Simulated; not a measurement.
**CsLi2I3: short molecular dynamics**

This session takes CsLi2I3 and sets out to follow short trajectories in a supercell.

Computed with an electronic-structure code (DFT PBEsol, scalar-relativistic, plane waves, PAW, unless a step's input says otherwise).

## (1) Starting point

The structure is tetragonal, space group P-4m2 (No. 115). The conventional cell has a = 4.595 Å, b = 4.595 Å, c = 10.816 Å, α = 90.00°, β = 90.00°, γ = 90.00°. Cs (site symmetry -4m2) has 8 I at 3.94 Å and 4 Li at 4.49 Å as nearest neighbours. Li (site symmetry 2mm) has 4 I at 2.77 to 2.81 Å as nearest neighbours. Around I (site symmetry 2mm) lie 2 Li at 2.81 Å and 4 Cs at 3.94 Å. Around I (site symmetry -4m2) lie 4 Li at 2.77 Å.

Structure file:

```
CELL_PARAMETERS angstrom
4.59530 0.00000 0.00000
0.00000 4.59530 0.00000
0.00000 0.00000 10.81571
ATOMIC_POSITIONS crystal
Cs 0.50000 0.50000 0.50000
Li 0.50000 0.00000 0.14331
Li 0.00000 0.50000 0.85669
I 0.00000 0.00000 0.29334
I 0.00000 0.00000 0.70666
I 0.50000 0.50000 0.00000
```

The structure comes from the Materials Project (structure only).

## (2) A first look at the start

Input file input.yaml:

```yaml
crystal:
  lattice:
    - [4.59530478, 0.0, 0.0]
    - [0.0, 4.59530478, 0.0]
    - [0.0, 0.0, 10.81571048]
  atoms:
    - { symbol: Cs, position: [0.5, 0.5, 0.5] }
    - { symbol: Li, position: [0.5, 0.0, 0.14330605] }
    - { symbol: Li, position: [0.0, 0.5, 0.85669395] }
    - { symbol: I, position: [0.0, 0.0, 0.29333846] }
    - { symbol: I, position: [0.0, 0.0, 0.70666154] }
    - { symbol: I, position: [0.5, 0.5, 0.0] }
basis:
  ecutwfc: 420
kpoints:
  mp_grid: { grid: [4, 4, 2] }
hamiltonian:
  xc: pbesol
scf:
  occupations: { method: gaussian, width: 0.1 }
output:
  forces: true
  stress: true
  eigenvalues: true
```

Started as:

```console
dft run input.yaml --threads 4 --pin off --max-ram 5120MiB --backend cpu --events-out ev --progress --plain --runs-dir out
```

Standard output, shortened:

```text
Warning: RAYON_NUM_THREADS=4 ignored (pool sized by the plan → 4); use --threads N
[...]
Pseudopotentials: kind: paw
Pseudopotential: Cs, paw, valence charge 9, recommended cutoff 420 eV (normal), Cs.paw
Pseudopotential: Li, paw, valence charge 3, recommended cutoff 420 eV (normal), Li.paw
Pseudopotential: I, paw, valence charge 17, recommended cutoff 420 eV (normal), I.paw
Functional definition: PBEsol
[...]
Crystal: 6 atoms, lattice volume = 228.393 Å³
Basis set: ecut = 420 eV, 4469 PW (Γ), exchange–correlation on 64×64×150 points (8 copies of the dense FFT grid, shifted against one another)
Bands: 40, of which v1, the nominal top of the filled ones, is band 33 counted from 1 (32 counted from 0)
Symmetry: 8 space group operations
Space group: P-4m2 (ITA 115), of the structure as read, at distance tolerance 6.1e-5 Å
k-points: 12 of 32
[...]
SCF iter   1: F=—  HF=-28296.533887 eV  |F-HF|=—  |Δ(HF+E_count)|=         —  Δρ=1.64e-3  dr2=5.46e-3  ethr=1.77e-3  ⟨swp⟩=11.5  Hψ=2500  notcnv=0
[...]
SCF iter   7: F=-28296.532109 eV  HF=-28296.532109 eV  |F-HF|=1.48e-9  |Δ(HF+E_count)|=   4.78e-7  Δρ=2.74e-6  dr2=3.27e-8  ethr=1.52e-10  ⟨swp⟩=10.8  Hψ=2436  notcnv=0
[...]
SCF converged after 7 iterations
Free energy (F): -28296.532109 eV
[...]
E sigma→0 (E₀):  -28296.532109 eV
Fermi energy:    4.620464 eV
[...]
--- Forces (eV/Å), atoms counted from 1 ---
  atom   1  Cs     0.00000000     0.00000000     0.00000000
  atom   2  Li     0.00000000     0.00000000    -0.00164609
  atom   3  Li    -0.00000000     0.00000000     0.00164609
  atom   4  I      0.00000000     0.00000000     0.03067880
  atom   5  I      0.00000000     0.00000000    -0.03067880
  atom   6  I      0.00000000     0.00000000     0.00000000
[...]
--- Stress (GPa, compression-positive) ---
       -0.614658       0.000000      -0.000000
        0.000000      -0.614658       0.000000
        0.000000       0.000000      -0.580368
  P = ⅓ Tr σ = -0.6032 GPa (-6.032 kbar)
--- Band table (eV; the first three rows and the last of 12) ---
[...]
```

It took 4.3 s on 4 threads of Arm Neoverse N1, shared host; peak memory 0.59 GiB.

No relaxation comes first: the listed cell is the starting point.

## (3) The perfect supercell on the trajectory's mesh

Input file input.yaml:

```yaml
crystal:
  lattice:
    - [4.59530478, 4.59530478, 0.0]
    - [4.59530478, -9.19060956, 0.0]
    - [0.0, 0.0, -10.81571048]
  atoms:
    - { symbol: Cs, position: [0.5, 0.0, 0.5] }
    - { symbol: Cs, position: [0.8333333333, 0.6666666667, 0.5] }
    - { symbol: Cs, position: [0.1666666667, 0.3333333333, 0.5] }
    - { symbol: Li, position: [0.3333333333, 0.1666666667, 0.85669395] }
    - { symbol: Li, position: [0.6666666667, 0.8333333333, 0.85669395] }
    - { symbol: Li, position: [0.0, 0.5, 0.85669395] }
    - { symbol: Li, position: [0.1666666667, 0.8333333333, 0.14330605] }
    - { symbol: Li, position: [0.5, 0.5, 0.14330605] }
    - { symbol: Li, position: [0.8333333333, 0.1666666667, 0.14330605] }
    - { symbol: I, position: [0.0, 0.0, 0.70666154] }
    - { symbol: I, position: [0.3333333333, 0.6666666667, 0.70666154] }
    - { symbol: I, position: [0.6666666667, 0.3333333333, 0.70666154] }
    - { symbol: I, position: [0.0, 0.0, 0.29333846] }
    - { symbol: I, position: [0.3333333333, 0.6666666667, 0.29333846] }
    - { symbol: I, position: [0.6666666667, 0.3333333333, 0.29333846] }
    - { symbol: I, position: [0.5, 0.0, 0.0] }
    - { symbol: I, position: [0.8333333333, 0.6666666667, 0.0] }
    - { symbol: I, position: [0.1666666667, 0.3333333333, 0.0] }
  symmetry: { detect: false }
basis:
  ecutwfc: 420
kpoints:
  mp_grid: { grid: [2, 2, 1], shift: [0.5, 0.5, 0.0] }
hamiltonian:
  xc: pbesol
scf:
  occupations: { method: gaussian, width: 0.1 }
output:
  forces: true
  stress: true
  eigenvalues: true
```

Started as:

```console
dft run input.yaml --threads 4 --pin off --max-ram 5120MiB --backend cpu --events-out ev --progress --plain --runs-dir out
```

Standard output, shortened:

```text
Warning: RAYON_NUM_THREADS=4 ignored (pool sized by the plan → 4); use --threads N
[...]
[... 5 set-up lines as earlier in the session ...]
[...]
Crystal: 18 atoms, lattice volume = 685.180 Å³
Basis set: ecut = 420 eV, 13355 PW (Γ), exchange–correlation on 90×144×150 points (8 copies of the dense FFT grid, shifted against one another)
Bands: 119, of which v1, the nominal top of the filled ones, is band 99 counted from 1 (98 counted from 0)
Symmetry: 1 space group operations
k-points: 2 of 4 (time reversal used)
[...]
SCF iter   1: F=—  HF=-84889.635889 eV  |F-HF|=—  |Δ(HF+E_count)|=         —  Δρ=1.66e-3  dr2=1.85e-2  ethr=1.77e-3  ⟨swp⟩=19.0  Hψ=1406  notcnv=0
[...]
SCF iter   7: F=-84889.630508 eV  HF=-84889.630508 eV  |F-HF|=1.24e-7  |Δ(HF+E_count)|=   8.23e-7  Δρ=2.42e-6  dr2=5.76e-8  ethr=5.05e-11  ⟨swp⟩=13.5  Hψ=1168  notcnv=0
[...]
SCF converged after 7 iterations
Free energy (F): -84889.630508 eV
[...]
E sigma→0 (E₀):  -84889.630508 eV
Fermi energy:    4.927315 eV
[...]
--- Forces (eV/Å), atoms counted from 1 ---
  atom   1  Cs    -0.00000076    -0.00000043     0.00007060
  atom   2  Cs     0.00000108     0.00000035     0.00006978
  atom   3  Cs     0.00000002     0.00000061     0.00006971
  atom   4  Li     0.00000042    -0.00000007     0.00866027
  atom   5  Li    -0.00000000     0.00000005     0.00866113
  atom   6  Li    -0.00000073     0.00000004     0.00866055
  atom   7  Li     0.00000002    -0.00000031    -0.00856116
  atom   8  Li     0.00000013    -0.00000064    -0.00856031
[...]
--- Stress (GPa, compression-positive) ---
       -0.700919      -0.046488       0.000001
       -0.046488      -0.700691      -0.000000
        0.000001      -0.000000      -0.548314
  P = ⅓ Tr σ = -0.6500 GPa (-6.500 kbar)
--- Band table (eV) ---
[...]
```

It took 11 s on 4 threads of Arm Neoverse N1, shared host; peak memory 1.1 GiB.

## (4) Dynamics at 200 K

18 steps of 3 fs with no thermostat (constant energy), velocities drawn for 200 K, at 1.00 times the reference volume.

input.yaml: that of step 3 with these lines changed.

```diff
@@ -24,3 +24,2 @@
     - { symbol: I, position: [0.1666666667, 0.3333333333, 0.0] }
-  symmetry: { detect: false }
 basis:
@@ -32,3 +31,5 @@
 scf:
-  occupations: { method: gaussian, width: 0.1 }
+  occupations: { method: fermi_dirac, width: 0.02 }
+  lower_state_search: "off"
+  convergence: { dr2_threshold: 1.0e-07 }
 output:
@@ -36,2 +37,8 @@
   stress: true
-  eigenvalues: true
+md:
+  timestep: 3.0
+  n_steps: 18
+  ensemble: nve
+  temperature: 200.0
+  initial_velocities: maxwell_boltzmann
+  seed: 61900
```

Started as:

```console
dft run input.yaml --threads 4 --pin off --max-ram 5120MiB --backend cpu --events-out ev --progress --plain --runs-dir out
```

Standard output, shortened:

```text
Warning: md: disabling space-group detection — thermal motion breaks the input geometry's symmetry, so no spatial operation reduces the k-mesh or symmetrises the density; time reversal is kept, so that k and −k are solved as one point where they differ and the mesh holds both, and exact [...]
Warning: output.stress: scf.convergence.dr2_threshold = 1e-7 eV (the SCF's general default) is looser than the 1.8e-9 eV advised for a printed stress (1e-10 eV for each atom of the cell: 18). What an SCF threshold leaves in a stress goes as its square root, and in the free energy as the [...]
Warning: RAYON_NUM_THREADS=4 ignored (pool sized by the plan → 4); use --threads N
[...]
[... 5 set-up lines as earlier in the session ...]
[...]
Crystal: 18 atoms, lattice volume = 685.180 Å³
Basis set: ecut = 420 eV, 13355 PW (Γ), exchange–correlation on 90×144×150 points (8 copies of the dense FFT grid, shifted against one another)
Bands: 119, of which v1, the nominal top of the filled ones, is band 99 counted from 1 (98 counted from 0)
[... 1 set-up line as earlier in the session ...]
k-points: 2 of 4 (time reversal used)
[...]
SCF iter   1: F=—  HF=-84889.641462 eV  |F-HF|=—  |Δ(HF+E_count)|=         —  Δρ=1.59e-3  dr2=1.65e-2  ethr=1.77e-3  ⟨swp⟩=10.5  Hψ=1113  notcnv=0  defer=5
[...]
md step     0: t =     0.00 fs  T =   200.0 K  F+E_penalty+E_count = -84889.63050831 eV  E_kin = 0.439484 eV  conserved = -84889.19102431 eV  P_inst = -0.5774 GPa  (8 SCF iters)
[...]
md step     4: t =    12.00 fs  T =   185.4 K  F+E_penalty+E_count = -84889.59834061 eV  E_kin = 0.407443 eV  conserved = -84889.19089806 eV  P_inst = -0.5575 GPa  (5 SCF iters)
[...]
md step     5: t =    15.00 fs  T =   178.4 K  F+E_penalty+E_count = -84889.58294690 eV  E_kin = 0.392110 eV  conserved = -84889.19083670 eV  P_inst = -0.5480 GPa  (3 SCF iters)
SCF iter   1: F=—  HF=-84889.566374 eV  |F-HF|=—  |Δ(HF+E_count)|=         —  Δρ=1.83e-5  dr2=8.81e-7  ethr=3.72e-9  ⟨swp⟩=4.0  Hψ=524  notcnv=0  defer=14
```

## (5) More of the same log: dynamics (nve) at 200 K, volume x 1.0

Output, continued, shortened:

```text
[...]
SCF iter   2: F=—  HF=-84889.566376 eV  |F-HF|=—  |Δ(HF+E_count)|=   1.32e-6  Δρ=5.14e-6  dr2=1.08e-7  ethr=4.45e-10  ⟨swp⟩=2.0  Hψ=434  notcnv=0  defer=14
[...]
md step     6: t =    18.00 fs  T =   170.9 K  F+E_penalty+E_count = -84889.56637590 eV  E_kin = 0.375606 eV  conserved = -84889.19077036 eV  P_inst = -0.5376 GPa  (3 SCF iters)
[...]
md step     9: t =    27.00 fs  T =   149.9 K  F+E_penalty+E_count = -84889.52007041 eV  E_kin = 0.329462 eV  conserved = -84889.19060862 eV  P_inst = -0.5080 GPa  (2 SCF iters)
[...]
md step    12: t =    36.00 fs  T =   138.5 K  F+E_penalty+E_count = -84889.49493880 eV  E_kin = 0.304343 eV  conserved = -84889.19059564 eV  P_inst = -0.4905 GPa  (3 SCF iters)
[...]
md step    15: t =    45.00 fs  T =   137.8 K  F+E_penalty+E_count = -84889.49345423 eV  E_kin = 0.302730 eV  conserved = -84889.19072422 eV  P_inst = -0.4891 GPa  (3 SCF iters)
[...]
Free energy (F): -84889.498800 eV
[...]
E sigma→0 (E₀):  -84889.498800 eV
Fermi energy:    4.940740 eV
[...]
--- Forces (eV/Å), atoms counted from 1 ---
  atom   1  Cs    -0.00099654     0.01998626     0.04669087
  atom   2  Cs    -0.16639151     0.03847021     0.05236003
  atom   3  Cs    -0.05843207     0.04226811     0.03795259
  atom   4  Li     0.13526511     0.06955731     0.03211593
  atom   5  Li     0.04703132     0.03762664     0.00012886
  atom   6  Li     0.11077470     0.10003134     0.01755589
  atom   7  Li    -0.06980926     0.02870420     0.04000337
  atom   8  Li    -0.10023580     0.00526872     0.08210861
[...]
--- Stress (GPa, compression-positive) ---
       -0.626991      -0.060026      -0.031805
       -0.060026      -0.548881       0.108887
       -0.031805       0.108888      -0.468212
  P = ⅓ Tr σ = -0.5480 GPa (-5.480 kbar)
--- MD trajectory: 18 steps, t = 0.0 → 54.0 fs ---
  final state: T = 140.1 K   F+E_penalty+E_count = -84889.49879964 eV   E_kin = 0.307930 eV
  conserved energy: peak-to-peak 4.434e-4 eV (2.463e-5 eV/atom) over 54.0 fs
```

It took 2.1 min on 4 threads of Arm Neoverse N1, shared host; peak memory 1.2 GiB.

## (6) The trajectory in numbers

Step by step (energy changes from step 0; pressure with its kinetic part):

```tsv
time (fs)	T (K)	potential (meV/atom)	conserved (meV/atom)	pressure (GPa)
0.0	200	0.0	0.00	-0.6
3.0	199	0.1	0.00	-0.6
6.0	196	0.5	0.00	-0.6
9.0	191	1.1	0.00	-0.6
12.0	185	1.8	0.01	-0.6
15.0	178	2.6	0.01	-0.5
18.0	171	3.6	0.01	-0.5
21.0	163	4.5	0.02	-0.5
24.0	156	5.4	0.02	-0.5
27.0	150	6.1	0.02	-0.5
30.0	145	6.8	0.02	-0.5
33.0	141	7.2	0.02	-0.5
36.0	138	7.5	0.02	-0.5
39.0	137	7.7	0.02	-0.5
42.0	137	7.7	0.02	-0.5
45.0	138	7.6	0.02	-0.5
48.0	139	7.5	0.01	-0.5
51.0	140	7.4	0.01	-0.5
54.0	140	7.3	0.01	-0.5
```

Frames as positions (Å) and forces (eV/Å):

```xyz
18
Lattice="4.595 4.595 0.000 4.595 -9.191 0.000 0.000 0.000 -10.816" Properties=species:S:1:pos:R:3:forces:R:3 pbc="T T T" time_fs=36.0 T_K=138
Cs    2.317    2.267   -5.412   -0.009    0.026    0.019
Cs    7.004   -2.305   -5.444   -0.103    0.017    0.019
Cs    2.351   -2.329   -5.431   -0.035    0.021    0.008
Li    2.143   -0.073   -9.316    0.122    0.115    0.059
Li    6.839   -4.706   -9.309    0.009    0.168    0.052
Li    2.165   -4.641   -9.269    0.234    0.143   -0.066
Li    4.658   -6.908   -1.543   -0.179    0.062    0.044
Li    4.623   -2.262   -1.667   -0.063   -0.090    0.227
Li    4.650    2.222   -1.565   -0.078    0.136   -0.033
I    -0.021   -0.031   -7.584   -0.020   -0.005   -0.064
I     4.583   -4.558   -7.634    0.009   -0.057   -0.021
I     4.636    0.003   -7.712   -0.299    0.004    0.218
I    -0.009    0.050   -3.140    0.012   -0.133   -0.072
I     4.577   -4.583   -3.139    0.029   -0.044   -0.098
I     4.535   -0.007   -3.116    0.053    0.043   -0.264
I     2.339    2.268   -0.060   -0.022   -0.065    0.097
I     6.806   -2.259    0.042    0.162   -0.212   -0.124
I     2.242   -2.282   -0.025    0.177   -0.131   -0.002
18
Lattice="4.595 4.595 0.000 4.595 -9.191 0.000 0.000 0.000 -10.816" Properties=species:S:1:pos:R:3:forces:R:3 pbc="T T T" time_fs=54.0 T_K=140
Cs    2.327    2.252   -5.413   -0.001    0.020    0.047
Cs    7.056   -2.308   -5.462   -0.166    0.038    0.052
Cs    2.376   -2.344   -5.443   -0.058    0.042    0.038
Li    2.136   -0.044   -9.305    0.135    0.070    0.032
Li    6.817   -4.659   -9.298    0.047    0.038    0.000
Li    2.231   -4.582   -9.307    0.111    0.100    0.018
Li    4.580   -6.879   -1.515   -0.070    0.029    0.040
Li    4.600   -2.297   -1.592   -0.100    0.005    0.082
Li    4.634    2.263   -1.592   -0.058    0.089   -0.056
I    -0.032   -0.047   -7.556    0.002    0.007   -0.116
I     4.577   -4.541   -7.629    0.041   -0.068   -0.037
I     4.646    0.005   -7.740   -0.239    0.001    0.195
I    -0.013    0.070   -3.126    0.001   -0.117   -0.083
I     4.569   -4.578   -3.125    0.034   -0.048   -0.098
I     4.507   -0.009   -3.096    0.084   -0.012   -0.241
I     2.359    2.251   -0.087   -0.156    0.056    0.172
I     6.768   -2.247    0.059    0.219   -0.194   -0.080
I     2.220   -2.278   -0.038    0.175   -0.056    0.034
```

## (7) Outcome

| quantity | value |
| --- | --- |
| mean temperature, second half (200 K run) | 140 K, spread 4 K |
| mean pressure, second half (200 K run) | -0.5 GPa |
| mean potential energy above the perfect cell (200 K run) | 7 meV/atom |
| mean square move, first to last frame (200 K run) | Cs 0.02, I 0.01, Li 0.01 Å² |
| largest change of the conserved energy (200 K run) | 0.02 meV/atom |

In words: Over the second half of the 200 K run the temperature averages 140 K, with a standard deviation of 4 K; without a thermostat part of the starting kinetic energy has gone into potential energy. The conserved energy moves by 0.02 meV/atom, 0.1 % of the kinetic energy at the starting temperature, which is small. Among the stored frames no atom gets farther than 0.2 Å from its first place (drift of the whole removed), against a shortest distance of 2.77 Å, so within this short run the atoms stay near their sites. The time step is on the long side for these atoms. A harmonic crystal at 140 K would hold 17 meV/atom of potential energy; the run holds 7. These runs have no spin-orbit coupling; with I it would split and shift bands.
